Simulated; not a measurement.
# Ta2C: one candidate structure, part 2 of 2

Where does Ta2C go from the start given, structure reported for this formula (P-3m1, No. 164)?

DFT PBE, scalar-relativistic, plane waves, PAW.

## Step 4: Relaxing cell and atoms

Input file input.yaml:

```yaml
crystal:
  lattice:
    - [3.1188876606, 0.0, 0.0]
    - [-1.5594438303, 2.7010359456, 0.0]
    - [0.0, 0.0, 4.9582592808]
  atoms:
    - { symbol: Ta, position: [0.3333333333, 0.6666666667, 0.2542751469] }
    - { symbol: Ta, position: [0.6666666667, 0.3333333333, 0.7457248531] }
    - { symbol: C, position: [0.0, 0.0, 0.0] }
basis:
  ecutwfc: 420
kpoints:
  mp_grid: { grid: [18, 18, 10] }
hamiltonian:
  xc: pbe
scf:
  occupations: { method: gaussian, width: 0.1 }
output:
  forces: true
  stress: true
  eigenvalues: true
relax:
  adjacent_minimum: "off"
  f_tol: 0.01
  max_steps: 80
  cell: { stress_tol: 0.05 }
```

Started as:

```sh
dft run input.yaml --threads 1 --pin off --max-ram 2560MiB --backend cpu --events-out ev --progress --plain --runs-dir out
```

Log:

```text
Warning: RAYON_NUM_THREADS=1 ignored (pool sized by the plan → 1); use --threads N
Engine: dft, aarch64-unknown-linux-gnu
Pseudopotentials: kind: paw
Pseudopotential: Ta, paw, valence charge 13, recommended cutoff 420 eV (normal), Ta.paw
Pseudopotential: C, paw, valence charge 4, recommended cutoff 420 eV (normal), C.paw
Functional definition: PBE
  parameter kappa = 0.804
  parameter beta = 0.06672455060314922
  exchange = pbe_x(kappa = kappa, mu = beta*pi^2/3)
  correlation = pbe_c(beta = beta)
Crystal: 3 atoms, lattice volume = 41.770 Å³
Basis set: ecut = 420 eV, 809 PW (Γ), exchange–correlation on 48×48×72 points (8 copies of the dense FFT grid, shifted against one another)
Bands: 19, of which v1, the nominal top of the filled ones, is band 15 counted from 1 (14 counted from 0)
Symmetry: 12 space group operations
Space group: P-3m1 (ITA 164), of the structure as read, at distance tolerance 3.5e-5 Å
k-points: 330 of 3240
Non-local potential: Ta, projectors of the file, l = 0: 3, l = 1: 2, l = 2: 2, l = 3: 1
Non-local potential: C, projectors of the file, l = 0: 2, l = 1: 2, l = 2: 1
PAW form: soft (Blöchl's): semilocal exchange-correlation on the pseudo side does not see the compensation charge
PAW one-centre angular grid: Ta, 590 points (default); XC on 64 Gauss nodes
PAW one-centre angular grid: C, 110 points (default); XC on 64 Gauss nodes
Initial density: superposition of atomic densities (neutral atoms: chi_scale 0, normalization atom), corrected by the library's trained network
Initial wavefunctions: pseudopotential atomic-orbital guess
Functional: x = pbe(κ = 0.804, μ = 0.2195149727645171), c = pbe(β = 0.06672455060314922)
SCF iter   1: F=—  HF=-20117.302018 eV  |F-HF|=—  |Δ(HF+E_count)|=         —  Δρ=7.81e-3  dr2=2.60e-2  ethr=1.77e-3  ⟨swp⟩=5.1  Hψ=28671  notcnv=0
preconditioner: auto → Kerker (q_TF=auto, 2.582 Å⁻¹)  [metal: Δε(μ)=0.016 eV  Ē_g=7.117 eV  σ=0.100 eV  W_gap=0.09  n_scr=10 (ndim 8)  ℏωp=21.5 eV  f_vac=0.000  D(μ)=0.73/eV (n_scr^D=2)]
SCF iter   2: F=—  HF=-20117.296542 eV  |F-HF|=—  |Δ(HF+E_count)|=   5.48e-3  Δρ=3.53e-3  dr2=4.36e-3  ethr=8.68e-5  ⟨swp⟩=1.1  Hψ=8971  notcnv=0
SCF iter   3: F=—  HF=-20117.295809 eV  |F-HF|=—  |Δ(HF+E_count)|=   7.33e-4  Δρ=1.26e-3  dr2=6.95e-4  ethr=1.45e-5  ⟨swp⟩=2.1  Hψ=7083  notcnv=0
SCF iter   4: F=—  HF=-20117.295669 eV  |F-HF|=—  |Δ(HF+E_count)|=   1.40e-4  Δρ=1.41e-4  dr2=9.78e-6  ethr=2.32e-6  ⟨swp⟩=2.0  Hψ=7335  notcnv=0
SCF iter   5: F=—  HF=-20117.295668 eV  |F-HF|=—  |Δ(HF+E_count)|=   8.80e-7  Δρ=3.68e-5  dr2=5.08e-7  ethr=3.26e-8  ⟨swp⟩=2.0  Hψ=8353  notcnv=0
SCF iter   6: F=-20117.295668 eV  HF=-20117.295668 eV  |F-HF|=3.94e-9  |Δ(HF+E_count)|=   1.05e-7  Δρ=5.75e-6  dr2=1.23e-8  ethr=3.33e-10  ⟨swp⟩=5.9  Hψ=27904  notcnv=0
SCF 1 converged in 6 iterations: F = -20117.295668 eV  dr2 = 1.23e-8
relax step   1: F+E_penalty+E_count = -20117.29566796 eV  Δ(F+E_penalty+E_count) = +0.000e0 eV  max|allowed force component| = 2.041e-1 eV/Å  Δτ_max = 0.0000 Å  P = +0.265 GPa  Ω = 41.770 Å³  (6 SCF iters, dr2 threshold 1.00e-7 eV, accepted)
Crystal: 3 atoms, lattice volume = 42.866 Å³
Basis set: ecut = 420 eV, 833 PW (Γ), exchange–correlation on 48×48×72 points (8 copies of the dense FFT grid, shifted against one another)
Initial density: handed on by an earlier stage of this run
Initial wavefunctions: those handed on with the density
iter 1 solved again at ethr=9.25e-5 eV; its pass at ethr=3.10e-3 eV (dr2=2.78e-2 eV) is discarded
SCF iter   1: F=—  HF=-20117.266580 eV  |F-HF|=—  |Δ(HF+E_count)|=         —  Δρ=4.94e-3  dr2=2.77e-2  ethr=9.25e-5  ⟨swp⟩=1.0  Hψ=39657  notcnv=0
preconditioner: auto → Kerker (q_TF=auto, 2.571 Å⁻¹)  [metal: Δε(μ)=0.022 eV  Ē_g=7.039 eV  σ=0.100 eV  W_gap=0.12  n_scr=10 (ndim 8)  ℏωp=21.2 eV  f_vac=0.000  D(μ)=0.70/eV (n_scr^D=2)]
SCF iter   2: F=—  HF=-20117.263127 eV  |F-HF|=—  |Δ(HF+E_count)|=   3.45e-3  Δρ=2.87e-3  dr2=1.02e-2  ethr=9.24e-5  ⟨swp⟩=1.1  Hψ=6304  notcnv=0
SCF iter   3: F=—  HF=-20117.260685 eV  |F-HF|=—  |Δ(HF+E_count)|=   2.44e-3  Δρ=8.55e-4  dr2=1.11e-3  ethr=3.40e-5  ⟨swp⟩=2.1  Hψ=7638  notcnv=0
SCF iter   4: F=—  HF=-20117.260426 eV  |F-HF|=—  |Δ(HF+E_count)|=   2.59e-4  Δρ=2.84e-4  dr2=2.78e-5  ethr=3.69e-6  ⟨swp⟩=2.0  Hψ=8542  notcnv=0
SCF iter   5: F=—  HF=-20117.260429 eV  |F-HF|=—  |Δ(HF+E_count)|=   2.59e-6  Δρ=4.70e-5  dr2=1.48e-6  ethr=9.25e-8  ⟨swp⟩=2.0  Hψ=8314  notcnv=0
SCF iter   6: F=-20117.260429 eV  HF=-20117.260429 eV  |F-HF|=4.91e-8  |Δ(HF+E_count)|=   2.69e-7  Δρ=1.05e-5  dr2=8.70e-8  ethr=1.00e-9  ⟨swp⟩=6.6  Hψ=29349  notcnv=0
SCF 2 converged in 6 iterations: F = -20117.260429 eV  dr2 = 8.70e-8
relax step   2: F+E_penalty+E_count = -20117.26042865 eV  Δ(F+E_penalty+E_count) = +3.524e-2 eV  max|allowed force component| = 6.886e-1 eV/Å  Δτ_max = 0.0390 Å  P = -3.986 GPa  Ω = 42.866 Å³  energy of the carried Pulay correction = -1.261e-3 eV  (6 SCF iters, dr2 threshold 3.00e-7 eV, rejected (line search))
Crystal: 3 atoms, lattice volume = 41.849 Å³
iter 1 solved again at ethr=4.55e-5 eV; its pass at ethr=3.10e-3 eV (dr2=1.36e-2 eV) is discarded
SCF iter   1: F=—  HF=-20117.300387 eV  |F-HF|=—  |Δ(HF+E_count)|=         —  Δρ=3.75e-3  dr2=1.41e-2  ethr=4.55e-5  ⟨swp⟩=1.1  Hψ=39404  notcnv=0
preconditioner: auto → Kerker (q_TF=auto, 2.581 Å⁻¹)  [metal: Δε(μ)=0.012 eV  Ē_g=7.070 eV  σ=0.100 eV  W_gap=0.07  n_scr=10 (ndim 8)  ℏωp=21.5 eV  f_vac=0.000  D(μ)=0.72/eV (n_scr^D=2)]
SCF iter   2: F=—  HF=-20117.298633 eV  |F-HF|=—  |Δ(HF+E_count)|=   1.75e-3  Δρ=2.24e-3  dr2=5.48e-3  ethr=4.55e-5  ⟨swp⟩=1.1  Hψ=6287  notcnv=0
SCF iter   3: F=—  HF=-20117.297288 eV  |F-HF|=—  |Δ(HF+E_count)|=   1.34e-3  Δρ=5.43e-4  dr2=4.13e-4  ethr=1.83e-5  ⟨swp⟩=2.0  Hψ=7942  notcnv=0
SCF iter   4: F=—  HF=-20117.297192 eV  |F-HF|=—  |Δ(HF+E_count)|=   9.61e-5  Δρ=2.11e-4  dr2=1.57e-5  ethr=1.38e-6  ⟨swp⟩=2.0  Hψ=8559  notcnv=0
SCF iter   5: F=—  HF=-20117.297189 eV  |F-HF|=—  |Δ(HF+E_count)|=   3.19e-6  Δρ=3.63e-5  dr2=8.48e-7  ethr=5.23e-8  ⟨swp⟩=2.0  Hψ=8297  notcnv=0
SCF iter   6: F=—  HF=-20117.297188 eV  |F-HF|=—  |Δ(HF+E_count)|=   8.55e-7  Δρ=7.41e-6  dr2=4.25e-8  ethr=2.83e-9  ⟨swp⟩=2.0  Hψ=8575  notcnv=0
SCF iter   7: F=—  HF=-20117.297188 eV  |F-HF|=—  |Δ(HF+E_count)|=   1.16e-8  Δρ=1.41e-6  dr2=1.07e-9  ethr=1.42e-10  ⟨swp⟩=2.1  Hψ=8154  notcnv=0
SCF iter   8: F=-20117.297188 eV  HF=-20117.297188 eV  |F-HF|=2.18e-11  |Δ(HF+E_count)|=  3.02e-10  Δρ=2.10e-7  dr2=1.57e-11  ethr=1.00e-12  ⟨swp⟩=5.1  Hψ=32340  notcnv=0
SCF 3 converged in 8 iterations: F = -20117.297188 eV  dr2 = 1.57e-11
relax step   3: F+E_penalty+E_count = -20117.29718826 eV  Δ(F+E_penalty+E_count) = -1.520e-3 eV  max|allowed force component| = 2.957e-2 eV/Å  Δτ_max = 0.0085 Å  P = +0.257 GPa  Ω = 41.849 Å³  energy of the carried Pulay correction = -9.304e-5 eV  (8 SCF iters, accepted)
Crystal: 3 atoms, lattice volume = 41.894 Å³
iter 1 solved again at ethr=2.16e-7 eV; its pass at ethr=3.10e-3 eV (dr2=6.47e-5 eV) is discarded
SCF iter   1: F=—  HF=-20117.297193 eV  |F-HF|=—  |Δ(HF+E_count)|=         —  Δρ=2.76e-4  dr2=6.00e-5  ethr=2.16e-7  ⟨swp⟩=2.8  Hψ=37913  notcnv=0
preconditioner: auto → Kerker (q_TF=auto, 2.581 Å⁻¹)  [metal: Δε(μ)=0.002 eV  Ē_g=7.078 eV  σ=0.100 eV  W_gap=0.01  n_scr=10 (ndim 8)  ℏωp=21.5 eV  f_vac=0.000  D(μ)=0.72/eV (n_scr^D=2)]
SCF iter   2: F=—  HF=-20117.297184 eV  |F-HF|=—  |Δ(HF+E_count)|=   9.49e-6  Δρ=9.03e-5  dr2=8.90e-6  ethr=2.00e-7  ⟨swp⟩=2.0  Hψ=7752  notcnv=0
SCF iter   3: F=—  HF=-20117.297182 eV  |F-HF|=—  |Δ(HF+E_count)|=   1.73e-6  Δρ=3.08e-5  dr2=1.20e-6  ethr=2.97e-8  ⟨swp⟩=2.0  Hψ=7811  notcnv=0
SCF iter   4: F=-20117.297182 eV  HF=-20117.297182 eV  |F-HF|=1.52e-8  |Δ(HF+E_count)|=   3.44e-7  Δρ=5.60e-6  dr2=2.29e-8  ethr=6.33e-10  ⟨swp⟩=6.0  Hψ=27925  notcnv=0
SCF 4 converged in 4 iterations: F = -20117.297182 eV  dr2 = 2.29e-8
relax step   4: F+E_penalty+E_count = -20117.29718185 eV  Δ(F+E_penalty+E_count) = +6.405e-6 eV  max|allowed force component| = 2.816e-3 eV/Å  Δτ_max = 0.0008 Å  P = -0.088 GPa  Ω = 41.894 Å³  energy of the carried Pulay correction = -1.451e-4 eV  (4 SCF iters, dr2 threshold 1.90e-7 eV, accepted)
Crystal: 3 atoms, lattice volume = 41.881 Å³
iter 1 solved again at ethr=4.26e-9 eV; its pass at ethr=3.10e-3 eV (dr2=1.28e-6 eV) is discarded
SCF iter   1: F=—  HF=-20117.297201 eV  |F-HF|=—  |Δ(HF+E_count)|=         —  Δρ=5.05e-5  dr2=1.20e-6  ethr=4.26e-9  ⟨swp⟩=2.0  Hψ=37935  notcnv=0
preconditioner: auto → Kerker (q_TF=auto, 2.581 Å⁻¹)  [metal: Δε(μ)=0.003 eV  Ē_g=7.081 eV  σ=0.100 eV  W_gap=0.02  n_scr=10 (ndim 8)  ℏωp=21.5 eV  f_vac=0.000  D(μ)=0.72/eV (n_scr^D=2)]
SCF iter   2: F=—  HF=-20117.297202 eV  |F-HF|=—  |Δ(HF+E_count)|=   7.32e-7  Δρ=1.76e-5  dr2=1.22e-7  ethr=3.99e-9  ⟨swp⟩=2.0  Hψ=7843  notcnv=0
SCF iter   3: F=-20117.297202 eV  HF=-20117.297202 eV  |F-HF|=8.54e-9  |Δ(HF+E_count)|=   2.69e-8  Δρ=5.77e-6  dr2=1.63e-8  ethr=9.54e-11  ⟨swp⟩=4.8  Hψ=20290  notcnv=0
SCF 5 converged in 3 iterations: F = -20117.297202 eV  dr2 = 1.63e-8
relax step   5: F+E_penalty+E_count = -20117.29720182 eV  Δ(F+E_penalty+E_count) = -1.997e-5 eV  max|allowed force component| = 2.797e-4 eV/Å  Δτ_max = 0.0000 Å  P = -0.002 GPa  Ω = 41.881 Å³  energy of the carried Pulay correction = -1.297e-4 eV  (3 SCF iters, dr2 threshold 2.86e-8 eV, accepted)
Initial wavefunctions: pseudopotential atomic-orbital guess (no wavefunctions were taken with the density)
iter 1 solved again at ethr=1.39e-7 eV; its pass at ethr=3.10e-3 eV (dr2=4.18e-5 eV) is discarded
SCF iter   1: F=—  HF=-20117.297318 eV  |F-HF|=—  |Δ(HF+E_count)|=         —  Δρ=1.14e-4  dr2=1.32e-7  ethr=1.39e-7  ⟨swp⟩=3.4  Hψ=43215  notcnv=0
SCF iter   2: F=—  HF=-20117.297327 eV  |F-HF|=—  |Δ(HF+E_count)|=   8.93e-6  Δρ=5.81e-5  dr2=3.72e-8  ethr=4.42e-10  ⟨swp⟩=2.3  Hψ=10369  notcnv=0
SCF iter   3: F=—  HF=-20117.297330 eV  |F-HF|=—  |Δ(HF+E_count)|=   3.00e-6  Δρ=9.11e-7  dr2=5.78e-10  ethr=1.24e-10  ⟨swp⟩=1.0  Hψ=6294  notcnv=0
SCF iter   4: F=—  HF=-20117.297330 eV  |F-HF|=—  |Δ(HF+E_count)|=  6.91e-11  Δρ=3.36e-7  dr2=1.06e-10  ethr=1.93e-12  ⟨swp⟩=2.1  Hψ=8085  notcnv=0
SCF iter   5: F=-20117.297330 eV  HF=-20117.297330 eV  |F-HF|=7.28e-12  |Δ(HF+E_count)|=  1.09e-11  Δρ=5.59e-8  dr2=8.83e-13  ethr=1.00e-12  ⟨swp⟩=6.3  Hψ=29405  notcnv=0
SCF 6 converged in 5 iterations: F = -20117.297330 eV  dr2 = 8.83e-13
relax step   6: F+E_penalty+E_count = -20117.29733013 eV  Δ(F+E_penalty+E_count) = -1.283e-4 eV  max|allowed force component| = 3.952e-4 eV/Å  Δτ_max = 0.0000 Å  P = +0.003 GPa  Ω = 41.881 Å³  stress off target by 6.70e-3 GPa  SCF on the basis re-selected at this cell (its energy is not comparable with the rows above)  (5 SCF iters)
basis re-selected at this cell: Δ(F+E_penalty+E_count) = -1.283e-4 eV, ΔP = +0.005 GPa vs the last step (what re-selecting the basis moved, of the pressure what is left beyond the Pulay correction that the steps carried, after the strain that the cell walked since its last selection, with what the two solves' SCF thresholds leave and, on support functions, any second-order correction that the steps lacked; it is no measure of the basis error at this ecutwfc). This SCF's stress stands 6.70e-3 GPa from its target on what of the cell is left free (relax.cell.stress_tol is 5.00e-2 GPa) and its largest allowed force component is 3.95e-4 eV/Å (relax.f_tol is 1.00e-2 eV/Å): within both
SCF converged after 5 iterations
Free energy (F): -20117.297330 eV
Harris-Foulkes:  -20117.297330 eV  (|F-HF|=7.28e-12)
Internal energy: -20117.293729 eV  (E = F + TS)
E sigma→0 (E₀):  -20117.295529 eV
Entropy (-TS):   -0.003602 eV (-1.201 meV/atom)
Fermi energy:    18.255440 eV
--- Per-component energies (eV) ---
  E_band       = -199.251732
  E_kinetic    = 820.317389
  E_local      = -1201.717444  (includes V_loc(G=0)·N_el)
  E_nonlocal   = 54.546011
  E_hartree    = 414.603894
  E_xc         = -486.063056
  E_vxc        = -469.076637  (∫ρ·V_xc dr)
  E_paw        = -16892.167003  (= ΣΔE_a)
  E_vpaw       = -232.529130  (= ΣTr[D̂ρ^β])
  E_aug_tail   = 0.000285  (compensation charges beyond the density's cutoff)
  E_ewald      = -2826.813806
  E_smearing   = -0.003602  (= −TS)
  E_closure    = -0.000000  (closes the sum)
  Σ components = -20117.297330   (vs F -20117.297330, Δ=0.00e0)
--- Forces (eV/Å), atoms counted from 1 ---
  atom   1  Ta     0.00000000     0.00000000    -0.00039524
  atom   2  Ta     0.00000000    -0.00000000     0.00039524
  atom   3  C      0.00000000     0.00000000     0.00000000
  max |Σ_I F_I| component: 0.00e0 eV/Å
--- Stress (GPa, compression-positive) ---
        0.006704       0.000000       0.000000
        0.000000       0.006704       0.000000
        0.000000       0.000000      -0.004562
  P = ⅓ Tr σ = 0.0029 GPa (0.029 kbar)
--- Band table (eV; the first three rows and the last of 330) ---
  k-point 0: bands = ["-49.6274", "-49.5637", "-16.5789", "-15.9376", "-15.9376", "-15.8307", "-15.8307", "-15.7453", "5.3048", "11.4885", "14.6934", "14.6934", "15.1510", "18.2583", "18.7547", "18.7547", "19.3544", "19.3544", "20.5652"]
  k-point 1: bands = ["-49.6258", "-49.5652", "-16.5598", "-15.9351", "-15.9351", "-15.8333", "-15.8333", "-15.7670", "5.3452", "11.4101", "14.6674", "14.6674", "15.2231", "18.1384", "18.6593", "18.6593", "19.4472", "19.4472", "20.7310"]
  k-point 2: bands = ["-49.6213", "-49.5698", "-16.5042", "-15.9276", "-15.9276", "-15.8408", "-15.8408", "-15.8293", "5.4547", "11.2052", "14.6034", "14.6034", "15.4277", "17.8408", "18.4308", "18.4308", "19.7651", "19.7651", "21.0932"]
  k-point 329: bands = ["-49.5577", "-49.5577", "-16.4169", "-16.4169", "-16.3032", "-16.2704", "-15.8955", "-15.8955", "7.2251", "12.5705", "12.5705", "14.1287", "16.7218", "17.0856", "17.0856", "19.5257", "20.5896", "20.5896", "23.2392"]
--- Relaxed structure (5 steps of the walk, 4 accepted, 1 SCFs on fresh bases) ---
  F+E_penalty+E_count = -20117.29733013 eV   max|allowed force component| = 3.952e-4 eV/Å   (the final SCF, on the basis selected at the relaxed cell)
  cell:  # Å, volume = 41.8810 Å³
    - [3.1218832780963606, -4.616602760344347e-34, -1.0964431555817823e-33]
    - [-1.5609416390481803, 2.703630226481288, 4.446364465689468e-33]
    - [-1.983892508014383e-33, 8.256662461100321e-33, 4.961952910263592]
  atoms:
    - { symbol: Ta, position: [0.33333333333333326, 0.6666666666666665, 0.2527292259257838] }
    - { symbol: Ta, position: [0.6666666666666666, 0.33333333333333326, 0.7472707740742164] }
    - { symbol: C, position: [3.8838734030493395e-35, 1.485487098874426e-35, 1.457772591930787e-20] }
```

Wall time 89 s (1 thread of Arm Neoverse V1, shared host); peak memory 0.5 GiB.

Step by step:

```csv
step,E - E(step 1) (eV/cell),largest force component (eV/Å),pressure (GPa),volume (Å³)
1,0.0000,0.2041,0.27,41.77
2,0.0352,0.6886,-3.99,42.87
3,-0.0015,0.0296,0.26,41.85
4,-0.0015,0.0028,-0.09,41.89
5,-0.0015,0.0003,0.00,41.88
6,-0.0017,0.0004,0.00,41.88
```

Step 1 is the start. Step 6 repeats the geometry before it on a plane-wave basis chosen anew for that cell, so its energy need not be comparable with the rows above. Step 2 was tried and not accepted.

|  | before | after | change |
| --- | --- | --- | --- |
| a (Å) | 3.119 | 3.122 | +0.1 % |
| b (Å) | 3.119 | 3.122 | +0.1 % |
| c (Å) | 4.958 | 4.962 | +0.1 % |
| volume (Å³/atom) | 13.92 | 13.96 | +0.3 % |
| shortest distance (Å) | 2.198 | 2.196 | -0.1 % |
| space group (0.01 Å) | P-3m1 | P-3m1 | same |

Forces and stress were held to the start's 12 operations: a distortion of lower symmetry was not tested.

## Step 5: Results

What follows sums up all 2 parts. Changes of volume or cell count from the first structure of part 1.

Formation energies count from the elements, computed with the same settings in runs not shown here.

```
                          quantity                                                                       value
                              cell  a = 3.122 Å, b = 3.122 Å, c = 4.962 Å, α = 90.00°, β = 90.00°, γ = 120.00°
                       space group                                                             P-3m1 (No. 164)
                            volume                                                               13.96 Å³/atom
                   gap on the mesh                                                                none (metal)
formation energy from the elements                                                              -0.617 eV/atom
```

In words: The space group stayed P-3m1, and from the first guess the volume went from 13.77 to 13.96 Å³/atom. With -0.62 eV/atom it lies under the elements, which doesn't yet make it stable against other compounds of them. The runs treat Ta without spin-orbit coupling.
